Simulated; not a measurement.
# SrCaHfSnO6: bonding charge in real space

For SrCaHfSnO6 at its listed geometry, this session asks how the density differs from that of free atoms, which states sit where, how charge passes between sublattices, how expansion changes the bonding charge and how the functional moves the density.

Program: an electronic-structure code. Level of theory: DFT PBE, scalar-relativistic, plane waves, PAW. These are calculated values, not measurements.

### Step 1. The system as given

Symmetry: F-43m, No. 216, cubic system. Conventional cell: a = 8.206 Å, b = 8.206 Å, c = 8.206 Å, α = 90.00°, β = 90.00°, γ = 90.00°. Sr (site symmetry -43m) is surrounded by 12 O at 2.90 Å. Around Ca (site symmetry -43m) lie 12 O at 2.90 Å. Hf (site symmetry -43m) has 6 O at 2.05 Å as nearest neighbours. Sn (site symmetry -43m) has 6 O at 2.05 Å as nearest neighbours. Around O (site symmetry 2mm) lie 1 Sn at 2.05 Å and 1 Hf at 2.05 Å and 2 Ca at 2.90 Å and 2 Sr at 2.90 Å.

As a file:

```
Sr Ca Hf Sn O
1.0
     0.00000    4.10314    4.10314
     4.10314    0.00000    4.10314
     4.10314    4.10314    0.00000
Sr Ca Hf Sn O
1 1 1 1 6
Cartesian
  6.1547 6.1547 6.1547
  2.0516 2.0516 2.0516
  0.0000 0.0000 0.0000
  4.1031 4.1031 4.1031
  2.0527 4.1031 4.1031
  6.1535 4.1031 4.1031
  4.1031 4.1031 6.1535
  4.1031 4.1031 2.0527
  4.1031 2.0527 4.1031
  4.1031 6.1535 4.1031
```

The structure comes from the Materials Project (structure only).

### Step 2. Self-consistent density

input.yaml reads:

```yaml
crystal:
  lattice:
    - [0.0, 4.10313636, 4.10313636]
    - [4.10313636, 0.0, 4.10313636]
    - [4.10313636, 4.10313636, 0.0]
  atoms:
    - { symbol: Sr, position: [0.75, 0.75, 0.75] }
    - { symbol: Ca, position: [0.25, 0.25, 0.25] }
    - { symbol: Hf, position: [0.0, 0.0, 0.0] }
    - { symbol: Sn, position: [0.5, 0.5, 0.5] }
    - { symbol: O, position: [0.74985887, 0.25014113, 0.25014113] }
    - { symbol: O, position: [0.25014113, 0.74985887, 0.74985887] }
    - { symbol: O, position: [0.74985887, 0.74985887, 0.25014113] }
    - { symbol: O, position: [0.25014113, 0.25014113, 0.74985887] }
    - { symbol: O, position: [0.25014113, 0.74985887, 0.25014113] }
    - { symbol: O, position: [0.74985887, 0.25014113, 0.74985887] }
basis:
  ecutwfc: 420
  fft_grid_basis: typed
kpoints:
  mp_grid: { grid: [6, 6, 6] }
hamiltonian:
  xc: pbe
  pseudopotentials: { kind: paw }
scf:
  occupations: { method: gaussian, width: 0.05 }
output:
  forces: true
  stress: true
  eigenvalues: true
  bader: true
  write_density: true
  volumetric_format: npy
  elf: true
```

Launch:

```sh
dft run input.yaml --threads 2 --pin off --max-ram 4096MiB --backend cpu --events-out ev --progress --plain --runs-dir out
```

Output, cut to the lines that bear on the results:

```text
Warning: RAYON_NUM_THREADS=2 ignored (pool sized by the plan → 2); use --threads N
[...]
Pseudopotentials: kind: paw
Pseudopotential: Sr, paw, valence charge 10, recommended cutoff 420 eV (normal), Sr.paw
Pseudopotential: Ca, paw, valence charge 10, recommended cutoff 420 eV (normal), Ca.paw
Pseudopotential: Hf, paw, valence charge 26, recommended cutoff 420 eV (normal), Hf.paw
Pseudopotential: Sn, paw, valence charge 14, recommended cutoff 420 eV (normal), Sn.paw
Pseudopotential: O, paw, valence charge 6, recommended cutoff 420 eV (normal), O.paw
Functional definition: PBE
[...]
Crystal: 10 atoms, lattice volume = 138.159 Å³
[...]
  atom   7  O     -0.00000000     0.00000000    -0.17211070
  atom   8  O      0.00000000    -0.00000000     0.17211070
[...]
--- Stress (GPa, compression-positive) ---
        0.443092       0.000000      -0.000000
        0.000000       0.443092       0.000000
       -0.000000       0.000000       0.443092
  P = ⅓ Tr σ = 0.4431 GPa (4.431 kbar)
--- Band table (eV; the first three rows and the last of 16) ---
[...]
--- Bader charges: 10 sites ---
  site symbol  charge [e]  shift [e]
     0     Sr      1.6079     0.0000
     1     Ca      1.6250     0.0000
     2     Hf      2.5958     0.0070
     3     Sn      2.4666     0.0166
     4      O     -1.3826     0.0039
     5      O     -1.3826     0.0039
     6      O     -1.3825     0.0039
     7      O     -1.3826     0.0039
     8      O     -1.3826     0.0039
     9      O     -1.3825     0.0039
  estimated error of the sums over rays = 7.0e-4 e
```

It took 73 s on 2 threads of Arm Neoverse N1, shared host; peak memory 0.48 GiB.

### Step 3. The fields of the base run


Density in a lattice plane of the grid's cell (edges 8.21 and 8.21 Å, at 0.000 of the third edge), which holds Hf and Sn and O.

Values in e/Å³, 12 rows by 12 columns:
```
 5.12  0.86  0.44  1.31  0.43  0.54  2.33  0.54  0.43  1.31  0.43  0.85
 1.56  0.44  0.09  0.08  0.08  0.43  1.57  0.43  0.08  0.08  0.09  0.43
 7.49  1.31  0.08  0.03  0.08  1.31  7.49  1.31  0.08  0.03  0.08  1.31
 1.57  0.43  0.08  0.08  0.09  0.44  1.56  0.43  0.09  0.08  0.08  0.43
 2.33  0.54  0.43  1.31  0.44  0.86  5.12  0.85  0.43  1.31  0.43  0.54
17.06  2.33  1.57  7.49  1.56  5.12 35.53  5.12  1.56  7.49  1.57  2.33
 2.33  0.54  0.43  1.31  0.43  0.85  5.12  0.86  0.44  1.31  0.43  0.54
 1.57  0.43  0.08  0.08  0.09  0.43  1.56  0.44  0.09  0.08  0.08  0.43
 7.49  1.31  0.08  0.03  0.08  1.31  7.49  1.31  0.08  0.03  0.08  1.31
 1.56  0.43  0.09  0.08  0.08  0.43  1.57  0.43  0.08  0.08  0.09  0.44
 5.12  0.85  0.43  1.31  0.43  0.54  2.33  0.54  0.43  1.31  0.44  0.86
35.53  5.12  1.56  7.49  1.57  2.33 17.06  2.33  1.57  7.49  1.56  5.12
```
Columns run along the first of these edges and rows up along the second, over one cell in 12 and 12 even steps from the bottom left corner. Atoms in the plane (fractional): Hf at (0.00, 0.00), Hf at (0.50, 0.50), Sn at (0.00, 0.50), Sn at (0.50, 0.00), O at (0.25, 0.00), O at (0.75, 0.50), O at (0.25, 0.50), O at (0.75, 0.00), O at (0.00, 0.25), O at (0.50, 0.75), O at (0.00, 0.75), O at (0.50, 0.25).

ELF in the same plane.

Values, 12 rows by 12 columns:
```
0.71 0.25 0.53 0.82 0.52 0.19 0.15 0.19 0.52 0.82 0.53 0.26
0.71 0.53 0.08 0.19 0.06 0.52 0.76 0.52 0.06 0.19 0.08 0.53
0.27 0.82 0.19 0.02 0.19 0.82 0.27 0.82 0.19 0.02 0.19 0.82
0.76 0.52 0.06 0.19 0.08 0.53 0.71 0.53 0.08 0.19 0.06 0.52
0.15 0.19 0.52 0.82 0.53 0.25 0.71 0.26 0.53 0.82 0.52 0.19
0.00 0.15 0.76 0.27 0.71 0.71 0.74 0.71 0.71 0.27 0.76 0.15
0.15 0.19 0.52 0.82 0.53 0.26 0.71 0.25 0.53 0.82 0.52 0.19
0.76 0.52 0.06 0.19 0.08 0.53 0.71 0.53 0.08 0.19 0.06 0.52
0.27 0.82 0.19 0.02 0.19 0.82 0.27 0.82 0.19 0.02 0.19 0.82
0.71 0.53 0.08 0.19 0.06 0.52 0.76 0.52 0.06 0.19 0.08 0.53
0.71 0.26 0.53 0.82 0.52 0.19 0.15 0.19 0.52 0.82 0.53 0.25
0.74 0.71 0.71 0.27 0.76 0.15 0.00 0.15 0.76 0.27 0.71 0.71
```
Columns run along the first of these edges and rows up along the second, over one cell in 12 and 12 even steps from the bottom left corner. Atoms in the plane (fractional): Hf at (0.00, 0.00), Hf at (0.50, 0.50), Sn at (0.00, 0.50), Sn at (0.50, 0.00), O at (0.25, 0.00), O at (0.75, 0.50), O at (0.25, 0.50), O at (0.75, 0.00), O at (0.00, 0.25), O at (0.50, 0.75), O at (0.00, 0.75), O at (0.50, 0.25).

Both are smooth fields of the valence electrons: close to the nuclei they are not physical.

The highest ELF values outside the cores: 0.84 in the shell around O, 0.6 Å from O.

The reference for the deformation density is the superposition of neutral spherical atoms (taken from a run stopped after its first cycle, not shown).

Deformation density: the crystal less neutral atoms. These are valence pseudo-densities (PAW): inside the atomic spheres they are not the true ones.

Deformation density in a lattice plane of the grid's cell (edges 5.80 and 5.80 Å, at 0.250 of the third edge), which holds Ca and O.

Ten even steps from ' ' (-94.30 × 10⁻³ e/Å³) to '@' (198.67 × 10⁻³ e/Å³):
```
..::--======----::::::::::--========--..        
..--++******++==--::::::--==++********==::      
..--**@@@@%%##**==--::::::==++##%%@@@@%%++::..  
..--**@@@@%%####**++--::::--++######%%@@%%++--..
..::==%%@@##::--####==::..::==####--::##@@%%==::
::::--++##%%##==**%%++--....::++##**==**%%%%++--
::::::--++**########**--..  ..::++##########**==
--::::::--==++******++--..      ::==++******++==
::::::::::----======--::..        ..::--======--
::::::::::::::::--::::::..............::::::--::
::::::::::::::::::::::::::::--====--::::::::::::
::::----------::::::::::::--==**##**++==--::::::
::::--------------::::::--==++########**==--::::
::::----::....::----::::::==++##**====##**++--::
::::::----..  ..----::::::--==**%%**::**%%**==--
::::::----::....::----::::::--++##%%%%%%@@##++==
--::::::::------------::::::::--++##@@@@@@%%**==
::::::::::::----------::::::::::--==**######++--
::::::::::::::::::::::::::::::::::::----====--::
..::::----::::::::::::::::::----::::............
```
Columns run along the first of these edges and rows up along the second, over one cell in 24 and 20 even steps from the bottom left corner. Atoms in the plane (fractional): Ca at (0.25, 0.25), O at (0.75, 0.25), O at (0.25, 0.75), O at (0.75, 0.75).

- O–Sn (2.05 Å): Δρ is +0.02 e/Å³ at the midpoint, with little build-up between the atoms.
- Hf–O (2.05 Å): Δρ is +0.04 e/Å³ at the midpoint.
- Ca–O (2.90 Å): Δρ is −0.02 e/Å³ at the midpoint: little charge gathers at the midpoint.
- Outside the cores the largest gain is 0.21 e/Å³, at the edge of the O core regions, and the largest loss 0.14 e/Å³, at the edge of the Sn core regions.
- The rearranged charge, half the integral of |Δρ|, is about 0.30 e an atom.
- Bader charges: Sr +1.61, Ca +1.62, Hf +2.60, Sn +2.47 and O −1.38 e.

### Step 4. Densities by energy window

The windows are set from the levels of the base run, in eV from its Fermi level.

Edit input.yaml of step 2 so:

```diff
@@ -26,9 +26,28 @@
   occupations: { method: gaussian, width: 0.05 }
+  n_extra_bands: 10
 output:
   forces: true
-  stress: true
+  stress: false
   eigenvalues: true
-  bader: true
-  write_density: true
+  bader: false
+  write_density: false
   volumetric_format: npy
-  elf: true
+  band_densities:
+    - { e_range: [-2.43, -1.82] }
+    - { e_range: [1.82, 2.43] }
+    - { e_range: [-6.57, -4.98] }
+    - { e_range: [-4.98, -3.4] }
+    - { e_range: [-6.58, -1.8] }
+    - { e_range: [-8.87, -7.52] }
+    - { e_range: [-11.53, -11.41] }
+  dos:
+    e_range: [-30, 8]
+    de: 0.02
+    method: { smearing: { sigma: 0.03, scheme: gaussian } }
+    projected: { site_lists: { Ca: [Ca], Hf: [Hf], O: [O], Sn: [Sn], Sr: [Sr] } }
+checkpoint:
+  read: start.run
+  write: ck
+  compress: false
+  write_wavefunctions: false
+  write_every: 100000
```

Launch:

```sh
dft run input.yaml --threads 2 --pin off --max-ram 4096MiB --backend cpu --events-out ev --progress --plain --runs-dir out
```

Output, cut to the lines that bear on the results:

```text
Warning: RAYON_NUM_THREADS=2 ignored (pool sized by the plan → 2); use --threads N
scf.n_extra_bands = 10 over 48 filled bands (N_el = 96.0): the run solves 58 bands
[...]
[... 4 set-up lines as earlier in the session ...]
[...]
  e_range: [1.82, 2.43]                         0.138889             1.5e-4           0
  e_range: [-6.57, -4.98]                       7.212963             2.0e-6           0
  e_range: [-4.98, -3.4]                       12.009259             2.3e-6           0
  e_range: [-6.58, -1.8]                       34.000000             2.3e-6           0
  e_range: [-8.87, -7.52]                       2.000000             9.6e-7           0
  e_range: [-11.53, -11.41]                    14.000000             3.4e-7           0
```

It took 14 s on 2 threads of Arm Neoverse N1, shared host; peak memory 0.47 GiB.

```tsv
window (eV from the valence-band maximum)	what it holds	electrons a cell	main Löwdin character
−9.70 to −9.58 eV	a separate group of bands	14.00	Hf 4f (over 95 %)
−7.0 to −5.7 eV	a separate group of bands	2.00	O 2p (55 %) and Sn 5s (30 %)
−4.8 to 0.0 eV	the whole upper valence band	34.00	O 2p (90 %)
−4.7 to −3.2 eV	the lower third of the upper valence band	7.21	O 2p (75 %), Sn 5p (10 %) and Hf 5d (10 %)
−3.2 to −1.6 eV	the middle third of the upper valence band	12.01	O 2p (85 %) and Hf 5d (10 %)
−0.6 to 0.0 eV	the top of the valence band	3.76	O 2p (over 95 %)
+3.7 to +4.3 eV	the bottom of the conduction band	0.14	O 2s (25 %), Ca 4s (25 %) and Sr 5s (15 %)
```

Density of the top of the valence band, scaled to one electron a cell, in a lattice plane of the grid's cell (edges 5.80 and 5.80 Å, at 0.250 of the third edge), which holds Ca and O.

Ten even steps from ' ' (0.24 × 10⁻³ per Å³) to '@' (185.99 × 10⁻³ per Å³):
```
                                                
        ....                  ......            
      ..--==--..              ::====::..        
      ..--##@@++::            ::**@@**--..      
      ..--##@@##--..          ..--##@@##--..    
        ::++@@##--..            ..--**@@**::    
          ..--==--..              ..::====::    
              ....                    ......    
                                                
                                                
                                                
                                                
                              ..::::::..        
                              ::++****++::      
                              ..++@@@@@@++..    
                                ::++****++::    
                                  ..::::::..    
                                                
                                                
                                                
```
Columns run along the first of these edges and rows up along the second, over one cell in 24 and 20 even steps from the bottom left corner. Atoms in the plane (fractional): Ca at (0.25, 0.25), O at (0.75, 0.25), O at (0.25, 0.75), O at (0.75, 0.75).

Projected on a minimal set of atomic orbitals (Löwdin), they are O 2p (over 95 %). In space (atomic cells sized by Bader volumes) the density divides as O over 95 %, Sr little, Ca little, Hf little and Sn little. The states are tightly held on the atoms.

### Step 5. The crystal without its Ca atoms

The atoms left keep their places in the same cell.

input.yaml reads:

```yaml
crystal:
  lattice:
    - [0.0, 4.10313636, 4.10313636]
    - [4.10313636, 0.0, 4.10313636]
    - [4.10313636, 4.10313636, 0.0]
  atoms:
    - { symbol: Sr, position: [0.75, 0.75, 0.75] }
    - { symbol: Hf, position: [0.0, 0.0, 0.0] }
    - { symbol: Sn, position: [0.5, 0.5, 0.5] }
    - { symbol: O, position: [0.74985887, 0.25014113, 0.25014113], spin: 1.0 }
    - { symbol: O, position: [0.25014113, 0.74985887, 0.74985887], spin: 1.0 }
    - { symbol: O, position: [0.74985887, 0.74985887, 0.25014113], spin: 1.0 }
    - { symbol: O, position: [0.25014113, 0.25014113, 0.74985887], spin: 1.0 }
    - { symbol: O, position: [0.25014113, 0.74985887, 0.25014113], spin: 1.0 }
    - { symbol: O, position: [0.74985887, 0.25014113, 0.74985887], spin: 1.0 }
magnetization:
  spin_polarized: true
basis:
  ecutwfc: 420
  fft_grid_basis: typed
kpoints:
  mp_grid: { grid: [6, 6, 6] }
hamiltonian:
  xc: pbe
  pseudopotentials: { kind: paw }
scf:
  occupations: { method: gaussian, width: 0.1 }
output:
  forces: true
  stress: true
  eigenvalues: true
  bader: true
  write_density: true
  volumetric_format: npy
  populations: true
```

Launch:

```sh
dft run input.yaml --threads 2 --pin off --max-ram 4096MiB --backend cpu --events-out ev --progress --plain --runs-dir out
```

Output, cut to the lines that bear on the results:

```text
Warning: RAYON_NUM_THREADS=2 ignored (pool sized by the plan → 2); use --threads N
[...]
[... 5 set-up lines as earlier in the session ...]
[...]
--- Bader charges: 9 sites ---
  site symbol  charge [e]  shift [e]    m [muB]
     0     Sr      1.6347     0.0000    -0.0146
     1     Hf      2.6226     0.0070    -0.0452
     2     Sn      2.5022     0.0167    -0.0183
     3      O     -1.1266     0.0040     0.3462
     4      O     -1.1266     0.0040     0.3462
     5      O     -1.1266     0.0040     0.3462
     6      O     -1.1266     0.0040     0.3462
     7      O     -1.1266     0.0040     0.3462
     8      O     -1.1266     0.0040     0.3462
  estimated error of the sums over rays = 6.8e-4 e
```

Wall time 91 s (2 threads of Arm Neoverse N1, shared host); peak memory 0.55 GiB.

### Step 6. The Ca sublattice alone

The atoms left keep their places in the same cell.

input.yaml reads:

```yaml
crystal:
  lattice:
    - [0.0, 4.10313636, 4.10313636]
    - [4.10313636, 0.0, 4.10313636]
    - [4.10313636, 4.10313636, 0.0]
  atoms:
    - { symbol: Ca, position: [0.25, 0.25, 0.25] }
basis:
  ecutwfc: 420
  fft_grid_basis: typed
kpoints:
  mp_grid: { grid: [6, 6, 6] }
hamiltonian:
  xc: pbe
  pseudopotentials: { kind: paw }
scf:
  occupations: { method: gaussian, width: 0.1 }
output:
  forces: true
  stress: true
  eigenvalues: true
  bader: true
  write_density: true
  volumetric_format: npy
```

Launch:

```sh
dft run input.yaml --threads 2 --pin off --max-ram 4096MiB --backend cpu --events-out ev --progress --plain --runs-dir out
```

Output, cut to the lines that bear on the results:

```text
Warning: RAYON_NUM_THREADS=2 ignored (pool sized by the plan → 2); use --threads N
[...]
[... 3 set-up lines as earlier in the session ...]
[...]
Crystal: 1 atoms, lattice volume = 138.159 Å³
Basis set: ecut = 420 eV, 2733 PW (Γ), exchange–correlation on 80×80×80 points (8 copies of the dense FFT grid, shifted against one another)
[...]
--- Stress (GPa, compression-positive) ---
       -1.247641       0.000000      -0.000000
        0.000000      -1.247641      -0.000000
        0.000000       0.000000      -1.247641
  P = ⅓ Tr σ = -1.2476 GPa (-12.476 kbar)
--- Band table (eV; the first three rows and the last of 16) ---
  k-point 0: bands = ["-44.2852", "-25.2016", "-25.2016", "-25.2016", "-2.2357", "0.8294", "0.8294", "0.8294", "1.0315"]
[...]
--- Bader charges: 1 site ---
  site symbol  charge [e]  shift [e]
     0     Ca      0.0000     0.0000
  estimated error of the sums over rays = 5.4e-7 e
```

Run time: 2.8 s. Hardware: 2 threads of Arm Neoverse N1, shared host; peak memory 0.31 GiB.

[end of part 1 of 3]
